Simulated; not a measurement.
**Al2O3: S on a O site**

Aim: put S on a O site into a supercell of Al2O3 (Cmc2_1 host), relax it, and see where its spin, its levels and any extra charge sit.

Program: an electronic-structure code. Level of theory: DFT PBE, scalar-relativistic, plane waves, PAW. These are calculated values, not measurements.

### 1 Starting point

The structure is orthorhombic, space group Cmc2_1 (No. 36). The conventional cell has a = 9.671 Å, b = 5.504 Å, c = 4.925 Å, α = 90.00°, β = 90.00°, γ = 90.00°. Around Al (site symmetry 1) lie 4 O at 1.68 to 1.80 Å. Around O (site symmetry m) lie 2 Al at 1.68 Å. Around O (site symmetry 1) lie 3 Al at 1.78 to 1.80 Å.

Coordinates:

```cif
data_structure
_symmetry_space_group_name_H-M 'P 1'
_symmetry_Int_Tables_number 1
_cell_length_a 7.4302
_cell_length_b 7.4302
_cell_length_c 10.7612
_cell_angle_alpha 105.862
_cell_angle_beta 108.152
_cell_angle_gamma 98.797
_cell_volume 524.30
loop_
_atom_site_label
_atom_site_type_symbol
_atom_site_fract_x
_atom_site_fract_y
_atom_site_fract_z
_atom_site_occupancy
Al1 Al 0.98455 0.36596 0.68682 1
Al2 Al 0.48455 0.36596 0.18682 1
Al3 Al 0.23455 0.86596 0.43682 1
Al4 Al 0.73455 0.86596 0.93682 1
Al5 Al 0.32085 0.70227 0.68682 1
Al6 Al 0.82085 0.70227 0.18682 1
Al7 Al 0.57085 0.20227 0.43682 1
Al8 Al 0.07085 0.20227 0.93682 1
Al9 Al 0.02003 0.61596 0.97230 1
Al10 Al 0.52003 0.61596 0.47230 1
Al11 Al 0.27003 0.11596 0.72230 1
Al12 Al 0.77003 0.11596 0.22230 1
Al13 Al 0.35634 0.95227 0.97230 1
Al14 Al 0.85634 0.95227 0.47230 1
Al15 Al 0.60634 0.45227 0.72230 1
Al16 Al 0.10634 0.45227 0.22230 1
O1 O 0.48184 0.25542 0.73726 1
O2 O 0.98184 0.25542 0.23726 1
O3 O 0.73184 0.75542 0.48726 1
O4 O 0.23184 0.75542 0.98726 1
O5 O 0.86574 0.48512 0.79309 1
O6 O 0.36574 0.48512 0.29309 1
O7 O 0.11574 0.98513 0.54309 1
O8 O 0.61574 0.98513 0.04309 1
O9 O 0.30797 0.92735 0.79309 1
O10 O 0.80797 0.92735 0.29309 1
O11 O 0.55797 0.42735 0.54309 1
O12 O 0.05797 0.42735 0.04309 1
O13 O 0.86079 0.73513 0.03814 1
O14 O 0.36079 0.73513 0.53814 1
O15 O 0.11079 0.23513 0.78814 1
O16 O 0.61079 0.23513 0.28814 1
O17 O 0.30302 0.17735 0.03814 1
O18 O 0.80302 0.17735 0.53814 1
O19 O 0.55302 0.67735 0.78814 1
O20 O 0.05302 0.67735 0.28814 1
O21 O 0.88774 0.00542 0.89316 1
O22 O 0.38774 0.00542 0.39316 1
O23 O 0.13774 0.50542 0.64316 1
O24 O 0.63774 0.50542 0.14316 1
```

The runs take a perfect supercell of 40 atoms; the defect goes to fractional position (0.482, 0.255, 0.737).

### 2 The perfect supercell

The input, input.yaml:

```yaml
crystal:
  lattice:
    - [4.835558, 2.752169, 4.924533]
    - [4.835559, -2.752169, -4.924533]
    - [-4.835559, 8.256506, -4.924533]
  atoms:
    - { symbol: Al, position: [0.984547, 0.36596, 0.686816] }
    - { symbol: Al, position: [0.484547, 0.36596, 0.186816] }
    - { symbol: Al, position: [0.234547, 0.86596, 0.436816] }
    - { symbol: Al, position: [0.734547, 0.86596, 0.936816] }
    - { symbol: Al, position: [0.320855, 0.702268, 0.686816] }
    - { symbol: Al, position: [0.820855, 0.702268, 0.186816] }
    - { symbol: Al, position: [0.570855, 0.202268, 0.436816] }
    - { symbol: Al, position: [0.070855, 0.202268, 0.936816] }
    - { symbol: Al, position: [0.020031, 0.61596, 0.972298] }
    - { symbol: Al, position: [0.520031, 0.61596, 0.472298] }
    - { symbol: Al, position: [0.270031, 0.11596, 0.722298] }
    - { symbol: Al, position: [0.770031, 0.11596, 0.222298] }
    - { symbol: Al, position: [0.356339, 0.952268, 0.972298] }
    - { symbol: Al, position: [0.856339, 0.952268, 0.472298] }
    - { symbol: Al, position: [0.606339, 0.452268, 0.722298] }
    - { symbol: Al, position: [0.106339, 0.452268, 0.222298] }
    - { symbol: O, position: [0.481838, 0.255424, 0.737263] }
    - { symbol: O, position: [0.981838, 0.255424, 0.237263] }
    - { symbol: O, position: [0.731838, 0.755424, 0.487263] }
    - { symbol: O, position: [0.231838, 0.755424, 0.987263] }
    - { symbol: O, position: [0.865742, 0.485125, 0.793094] }
    - { symbol: O, position: [0.365742, 0.485125, 0.293094] }
    - { symbol: O, position: [0.115742, 0.985125, 0.543094] }
    - { symbol: O, position: [0.615742, 0.985125, 0.043094] }
    - { symbol: O, position: [0.307969, 0.927352, 0.793094] }
    - { symbol: O, position: [0.807969, 0.927352, 0.293094] }
    - { symbol: O, position: [0.557969, 0.427352, 0.543094] }
    - { symbol: O, position: [0.057969, 0.427352, 0.043094] }
    - { symbol: O, position: [0.860792, 0.735125, 0.038145] }
    - { symbol: O, position: [0.360792, 0.735125, 0.538145] }
    - { symbol: O, position: [0.110792, 0.235125, 0.788145] }
    - { symbol: O, position: [0.610792, 0.235125, 0.288145] }
    - { symbol: O, position: [0.303019, 0.177352, 0.038145] }
    - { symbol: O, position: [0.803019, 0.177352, 0.538145] }
    - { symbol: O, position: [0.553019, 0.677352, 0.788145] }
    - { symbol: O, position: [0.053019, 0.677352, 0.288145] }
    - { symbol: O, position: [0.887737, 0.005424, 0.893161] }
    - { symbol: O, position: [0.387737, 0.005424, 0.393161] }
    - { symbol: O, position: [0.137737, 0.505424, 0.643161] }
    - { symbol: O, position: [0.637737, 0.505424, 0.143161] }
basis:
  ecutwfc: 420
  fft_grid_basis: typed
kpoints:
  mp_grid: { grid: [2, 2, 2] }
hamiltonian:
  xc: pbe
  pseudopotentials: { kind: paw }
scf:
  occupations: { method: gaussian, width: 0.05 }
output:
  forces: true
  stress: false
  eigenvalues: true
  bader: false
  write_density: true
  volumetric_format: npy
```

On the command line:

```bash
$ dft run input.yaml --threads 4 --pin off --max-ram 10240MiB --backend cpu --events-out ev --progress --plain --runs-dir out
```

Log, cut to the lines that bear on the results:

```text
Warning: the atoms were moved onto the symmetric positions of the space group found under crystal.symmetry.tolerance 1.0e-5 (fractional; no operation is sought that the atoms, as they stand in a round, miss by more than twice it, and no atom is moved by as much as it), and the run uses [...]
Warning: RAYON_NUM_THREADS=4 ignored (pool sized by the plan → 4); use --threads N
[...]
Pseudopotentials: kind: paw
Pseudopotential: Al, paw, valence charge 3, recommended cutoff 420 eV (normal), Al.paw
Pseudopotential: O, paw, valence charge 6, recommended cutoff 420 eV (normal), O.paw
Functional definition: PBE
[...]
Crystal: 40 atoms, lattice volume = 524.296 Å³
Basis set: ecut = 420 eV, 10237 PW (Γ), exchange–correlation on 100×100×144 points (8 copies of the dense FFT grid, shifted against one another)
[...]
SCF iter   1: F=—  HF=-22276.408184 eV  |F-HF|=—  |Δ(HF+E_count)|=         —  Δρ=1.42e-3  dr2=6.73e-3  ethr=1.77e-3  ⟨swp⟩=6.0  Hψ=3644  notcnv=0  defer=89
[...]
SCF iter   8: F=-22276.417502 eV  HF=-22276.417502 eV  |F-HF|=3.33e-9  |Δ(HF+E_count)|=   1.56e-7  Δρ=1.19e-6  dr2=8.37e-9  ethr=5.21e-11  ⟨swp⟩=10.7  Hψ=2785  notcnv=0
[...]
SCF converged after 8 iterations
Free energy (F): -22276.417502 eV
[...]
E sigma→0 (E₀):  -22276.417502 eV
Fermi energy:    4.896804 eV
[...]
--- Forces (eV/Å), atoms counted from 1 ---
  atom   1  Al     0.08128874    -0.02563343    -0.02512408
  atom   2  Al     0.08128874    -0.02563343    -0.02512408
  atom   3  Al     0.08128874    -0.02563343    -0.02512408
  atom   4  Al     0.08128874    -0.02563343    -0.02512408
  atom   5  Al    -0.08128873    -0.02563344    -0.02512408
  atom   6  Al    -0.08128873    -0.02563344    -0.02512408
  atom   7  Al    -0.08128873    -0.02563344    -0.02512408
  atom   8  Al    -0.08128873    -0.02563344    -0.02512408
[...]
--- Band table (eV; the first three rows and the last of 6) ---
[...]
```

Run time: 5.5 s. Hardware: 4 threads of Intel Xeon Platinum 8175M at 2.50GHz (Skylake/Cascade Lake), shared host; peak memory 1.8 GiB.

### 3 Relaxing the defect cell

Atoms within 3.2 Å of the site are nudged at random by about 0.03 Å, and the nearest get small starting moments, so that symmetry and spin can break.

The input, input.yaml:

```yaml
crystal:
  lattice:
    - [4.835558, 2.752169, 4.924533]
    - [4.835559, -2.752169, -4.924533]
    - [-4.835559, 8.256506, -4.924533]
  atoms:
    - { symbol: Al, position: [0.984547, 0.36596, 0.686816] }
    - { symbol: Al, position: [0.484547, 0.36596, 0.186816] }
    - { symbol: Al, position: [0.234547, 0.86596, 0.436816] }
    - { symbol: Al, position: [0.734547, 0.86596, 0.936816] }
    - { symbol: Al, position: [0.320855, 0.702268, 0.686816] }
    - { symbol: Al, position: [0.820855, 0.702268, 0.186816] }
    - { symbol: Al, position: [0.570855, 0.202268, 0.436816] }
    - { symbol: Al, position: [0.070855, 0.202268, 0.936816] }
    - { symbol: Al, position: [0.020031, 0.61596, 0.972298] }
    - { symbol: Al, position: [0.520031, 0.61596, 0.472298] }
    - { symbol: Al, position: [0.2637492505, 0.1039964861, 0.7158245411], spin: 0.5 }
    - { symbol: Al, position: [0.770031, 0.11596, 0.222298] }
    - { symbol: Al, position: [0.356339, 0.952268, 0.972298] }
    - { symbol: Al, position: [0.856339, 0.952268, 0.472298] }
    - { symbol: Al, position: [0.6085343906, 0.4508450066, 0.7233275938], spin: 0.5 }
    - { symbol: Al, position: [0.106339, 0.452268, 0.222298] }
    - { symbol: S, position: [0.4877791797, 0.2604971591, 0.743189448], spin: 0.5 }
    - { symbol: O, position: [0.981838, 0.255424, 0.237263] }
    - { symbol: O, position: [0.731838, 0.755424, 0.487263] }
    - { symbol: O, position: [0.231838, 0.755424, 0.987263] }
    - { symbol: O, position: [0.871031347, 0.4847084567, 0.7896966978], spin: 0.5 }
    - { symbol: O, position: [0.365742, 0.485125, 0.293094] }
    - { symbol: O, position: [0.1217925261, 0.9810163081, 0.5449726427], spin: 0.5 }
    - { symbol: O, position: [0.615742, 0.985125, 0.043094] }
    - { symbol: O, position: [0.3099616323, 0.9218539901, 0.7934768629], spin: 0.5 }
    - { symbol: O, position: [0.807969, 0.927352, 0.293094] }
    - { symbol: O, position: [0.5587644352, 0.4261900536, 0.5397911161], spin: 0.5 }
    - { symbol: O, position: [0.057969, 0.427352, 0.043094] }
    - { symbol: O, position: [0.860792, 0.735125, 0.038145] }
    - { symbol: O, position: [0.360792, 0.735125, 0.538145] }
    - { symbol: O, position: [0.1130521175, 0.2303710806, 0.7873718117], spin: 0.5 }
    - { symbol: O, position: [0.610792, 0.235125, 0.288145] }
    - { symbol: O, position: [0.303019, 0.177352, 0.038145] }
    - { symbol: O, position: [0.803019, 0.177352, 0.538145] }
    - { symbol: O, position: [0.5464359291, 0.6762280362, 0.7905558834], spin: 0.5 }
    - { symbol: O, position: [0.053019, 0.677352, 0.288145] }
    - { symbol: O, position: [0.887737, 0.005424, 0.893161] }
    - { symbol: O, position: [0.387737, 0.005424, 0.393161] }
    - { symbol: O, position: [0.137737, 0.505424, 0.643161] }
    - { symbol: O, position: [0.637737, 0.505424, 0.143161] }
magnetization:
  spin_polarized: true
basis:
  ecutwfc: 420
  fft_grid_basis: typed
kpoints:
  mp_grid: { grid: [2, 2, 2] }
hamiltonian:
  xc: pbe
  pseudopotentials: { kind: paw }
scf:
  occupations: { method: gaussian, width: 0.05 }
output:
  forces: true
  stress: false
  eigenvalues: false
  bader: false
  write_density: false
  volumetric_format: npy
  populations: true
relax:
  adjacent_minimum: "off"
  max_steps: 30
  f_tol: 0.05
```

On the command line:

```bash
$ dft run input.yaml --threads 4 --pin off --max-ram 10240MiB --backend cpu --events-out ev --progress --plain --runs-dir out
```

Log:

```text
settings of this run that can trade accuracy for cost: output.eigenvalues: false. Do not mix this run's numbers with those of runs without the same settings; the input reference describes each key
Warning: RAYON_NUM_THREADS=4 ignored (pool sized by the plan → 4); use --threads N
Engine: dft, x86_64-unknown-linux-gnu
Pseudopotentials: kind: paw
Pseudopotential: Al, paw, valence charge 3, recommended cutoff 420 eV (normal), Al.paw
Pseudopotential: S, paw, valence charge 6, recommended cutoff 420 eV (normal), S.paw
Pseudopotential: O, paw, valence charge 6, recommended cutoff 420 eV (normal), O.paw
Functional definition: PBE
  parameter kappa = 0.804
  parameter beta = 0.06672455060314922
  exchange = pbe_x(kappa = kappa, mu = beta*pi^2/3)
  correlation = pbe_c(beta = beta)
Crystal: 40 atoms, lattice volume = 524.296 Å³
Basis set: ecut = 420 eV, 10237 PW (Γ), exchange–correlation on 100×100×144 points (8 copies of the dense FFT grid, shifted against one another)
Bands: 139, of which v1, the nominal top of the filled ones, is band 96 counted from 1 (95 counted from 0)
Symmetry: 1 space group operations
Space group: P1 (ITA 1), of the structure as read, at distance tolerance 8.1e-5 Å
Magnetic group: BNS 1.1 (UNI 1), of the structure as read, at distance tolerance 8.1e-5 Å
k-points: 8
Non-local potential: Al, projectors of the file, l = 0: 2, l = 1: 2, l = 2: 1
Non-local potential: S, projectors of the file, l = 0: 2, l = 1: 2, l = 2: 2
Non-local potential: O, projectors of the file, l = 0: 2, l = 1: 2, l = 2: 1
PAW form: soft (Blöchl's): semilocal exchange-correlation on the pseudo side does not see the compensation charge
PAW one-centre angular grid: Al, 110 points (default); XC on 64 Gauss nodes
PAW one-centre angular grid: S, 110 points (default); XC on 64 Gauss nodes
PAW one-centre angular grid: O, 110 points (default); XC on 64 Gauss nodes
Initial density: superposition of atomic densities (chi_scale 0.1, normalization cell, long waves kept (reshape's long-wave potential 0.33 eV rms))
Starting moments: Σ|m| = 4.5 μB on 9 of 40 sites
Initial wavefunctions: pseudopotential atomic-orbital guess
Functional: x = pbe(κ = 0.804, μ = 0.2195149727645171), c = pbe(β = 0.06672455060314922)
SCF iter   1: F=—  HF=-22626.989251 eV  |F-HF|=—  |Δ(HF+E_count)|=         —  Δρ=6.90e-2 (↑5.56e-2 ↓6.90e-2)  dr2=8.17e1  dr2_m=1.29e0  M=0.000 μB ∫|m|=0.475 μB  β_m=0.30  ethr=3.10e-3  ⟨swp⟩=6.1  Hψ=9793  notcnv=0  defer=244
preconditioner: auto → Resta (q_TF=auto, 2.308 Å⁻¹)  ε∞=2.8  [insulator: Δε(μ)=5.958 eV  Ē_g=16.775 eV  σ=0.050 eV  W_gap=1.00  n_scr=110 (ndim 8)  ℏωp=22.5 eV  f_vac=0.026  D(μ)=0.00/eV (n_scr^D=0)  ε∞_Penn≈2.8]
spin=Collinear: Resta preconditioning applied to the charge; magnetization (m = ρ↑ − ρ↓) channel mixes plain (no charge-response kernel on spin).
SCF iter   2: F=—  HF=-22607.994129 eV  |F-HF|=—  |Δ(HF+E_count)|=    1.90e1  Δρ=3.24e-2 (↑2.50e-2 ↓3.24e-2)  dr2=1.76e1  dr2_m=6.65e-1  M=0.000 μB ∫|m|=0.378 μB  β_m=0.30  ethr=3.10e-3  ⟨swp⟩=3.0  Hψ=4251  notcnv=0  defer=602
SCF iter   3: F=—  HF=-22603.861692 eV  |F-HF|=—  |Δ(HF+E_count)|=    4.13e0  Δρ=1.78e-2 (↑1.78e-2 ↓1.73e-2)  dr2=2.88e0  dr2_m=3.49e-1  M=0.000 μB ∫|m|=0.304 μB  β_m=0.30  ethr=3.10e-3  ⟨swp⟩=3.1  Hψ=3291  notcnv=0  defer=602
SCF iter   4: F=—  HF=-22603.664974 eV  |F-HF|=—  |Δ(HF+E_count)|=   1.97e-1  Δρ=7.52e-3 (↑7.52e-3 ↓6.21e-3)  dr2=1.56e-1  dr2_m=1.84e-1  M=0.000 μB ∫|m|=0.235 μB  β_m=0.30  ethr=1.50e-3  ⟨swp⟩=2.6  Hψ=3834  notcnv=0  defer=602
SCF iter   5: F=—  HF=-22603.737216 eV  |F-HF|=—  |Δ(HF+E_count)|=   7.22e-2  Δρ=5.14e-3 (↑5.14e-3 ↓4.59e-3)  dr2=6.06e-2  dr2_m=9.85e-2  M=0.000 μB ∫|m|=0.186 μB  β_m=0.30  ethr=8.14e-5  ⟨swp⟩=2.2  Hψ=2009  notcnv=0  defer=602
SCF iter   6: F=—  HF=-22603.790892 eV  |F-HF|=—  |Δ(HF+E_count)|=   5.37e-2  Δρ=3.49e-3 (↑3.32e-3 ↓3.49e-3)  dr2=7.03e-3  dr2_m=5.36e-2  M=0.000 μB ∫|m|=0.143 μB  β_m=0.30  ethr=3.16e-5  ⟨swp⟩=2.0  Hψ=3325  notcnv=0  defer=602
[... 94 lines left out ...]
    - { symbol: Al, position: [0.06582545367101394, 0.2012862792342353, 0.936768490597189] }
    - { symbol: Al, position: [0.026520621287929425, 0.6242003406487636, 0.9752659644195303] }
    - { symbol: Al, position: [0.5164244913172849, 0.6206520549438221, 0.47036055950910427] }
    - { symbol: Al, position: [0.2539167376607605, 0.0987799063607428, 0.7240007953935197] }
    - { symbol: Al, position: [0.7679747543500419, 0.11980304106985884, 0.22132776459372516] }
    - { symbol: Al, position: [0.3507812160321462, 0.9484486173893122, 0.9752836071386567] }
    - { symbol: Al, position: [0.8494735450018944, 0.9536719057897451, 0.47037832859703704] }
    - { symbol: Al, position: [0.6249108037385216, 0.469792507060984, 0.7240067294544887] }
    - { symbol: Al, position: [0.10123010303318, 0.4530524425827297, 0.22130689623196909] }
    - { symbol: S, position: [0.5641823989175844, 0.21288059328902278, 0.7773415863242175] }
    - { symbol: O, position: [0.9856865614368996, 0.2517827511834716, 0.2377591875298432] }
    - { symbol: O, position: [0.734490924916043, 0.7550899867336772, 0.4898489792617233] }
    - { symbol: O, position: [0.25361658907897316, 0.7572012257529558, 1.0111110986674472] }
    - { symbol: O, position: [0.8888914742125087, 0.518547774648154, 0.7892329585401149] }
    - { symbol: O, position: [0.36278339344593463, 0.4908645153825415, 0.29068261402279183] }
    - { symbol: O, position: [0.1110224391277228, 0.9894166662742279, 0.5416892801717484] }
    - { symbol: O, position: [0.6143812635069351, 0.9927697376351554, 0.03996205708518985] }
    - { symbol: O, position: [0.2704289599489459, 0.900054167711446, 0.7892495852706696] }
    - { symbol: O, position: [0.7995773953242122, 0.9276241715928576, 0.2906972876878658] }
    - { symbol: O, position: [0.5519806303512828, 0.4304159946942042, 0.541695537282523] }
    - { symbol: O, position: [0.0469186610912342, 0.42528118185027824, 0.039943224138253436] }
    - { symbol: O, position: [0.8596706370214169, 0.7374696135356286, 0.03745650733552669] }
    - { symbol: O, position: [0.3568020210168138, 0.7387481496676511, 0.5371691741866242] }
    - { symbol: O, position: [0.10533563563106907, 0.23588712243387, 0.7877914502156382] }
    - { symbol: O, position: [0.6097438486979606, 0.24082506374938123, 0.28817473387878756] }
    - { symbol: O, position: [0.29968198007500585, 0.17748842070485632, 0.037444548854173414] }
    - { symbol: O, position: [0.7981657337625612, 0.18010855282472799, 0.537139031080814] }
    - { symbol: O, position: [0.5516019920191122, 0.6821735194026497, 0.7878399866616543] }
    - { symbol: O, position: [0.04704938363222655, 0.6781195660618313, 0.28816948180634766] }
    - { symbol: O, position: [0.9006685548988325, -0.010812451569953889, 0.890174755413536] }
    - { symbol: O, position: [0.3809863332177926, 0.005160609833511143, 0.38642337072394667] }
    - { symbol: O, position: [0.15228818808870034, 0.4764062018945453, 0.6289645405590416] }
    - { symbol: O, position: [0.6337290316189301, 0.5029323129260115, 0.13695137095607895] }
--- Löwdin populations: 40 sites ---
  site symbol       q [e]    m [muB]
     0     Al      1.6131     0.0000
     1     Al      1.6052     0.0000
     2     Al      1.6101     0.0000
     3     Al      1.6212    -0.0000
     4     Al      1.6131     0.0000
     5     Al      1.6052     0.0000
     6     Al      1.6101     0.0000
     7     Al      1.6212     0.0000
     8     Al      1.6128     0.0000
     9     Al      1.6076     0.0000
    10     Al      1.8084     0.0000
    11     Al      1.6058    -0.0000
    12     Al      1.6128     0.0000
    13     Al      1.6076     0.0000
    14     Al      1.8085     0.0000
    15     Al      1.6058    -0.0000
    16      S      6.4025    -0.0000
    17      O      6.8767    -0.0000
    18      O      6.8779     0.0000
    19      O      6.8779    -0.0000
    20      O      6.8498     0.0000
    21      O      6.8550     0.0000
    22      O      6.8529    -0.0000
    23      O      6.8521     0.0000
    24      O      6.8498     0.0000
    25      O      6.8550     0.0000
    26      O      6.8529    -0.0000
    27      O      6.8521     0.0000
    28      O      6.8554    -0.0000
    29      O      6.8562     0.0000
    30      O      6.8536    -0.0000
    31      O      6.8561     0.0000
    32      O      6.8554    -0.0000
    33      O      6.8562     0.0000
    34      O      6.8536    -0.0000
    35      O      6.8561     0.0000
    36      O      6.8791     0.0000
    37      O      6.8779    -0.0000
    38      O      6.8788    -0.0000
    39      O      6.8790    -0.0000
  spilling = 0.008435 (of n_electrons = 192.000000)
settings of this run that can trade accuracy for cost: output.eigenvalues: false. Do not mix this run's numbers with those of runs without the same settings; the input reference describes each key
```

Run time: 93 s. Hardware: 4 threads of Intel Xeon Platinum 8175M at 2.50GHz (Skylake/Cascade Lake), shared host; peak memory 2.2 GiB.

```
step  energy from step 1 (eV)  largest force component (eV/Å)
   1                    0.000                          20.396
   2                   -4.960                           4.119
   3                   -5.827                           2.008
   4                   -6.233                           0.589
   5                   -6.376                           0.229
   6                   -6.388                           0.036
   7                   -6.388                           0.036
```

[end of part 1 of 4]
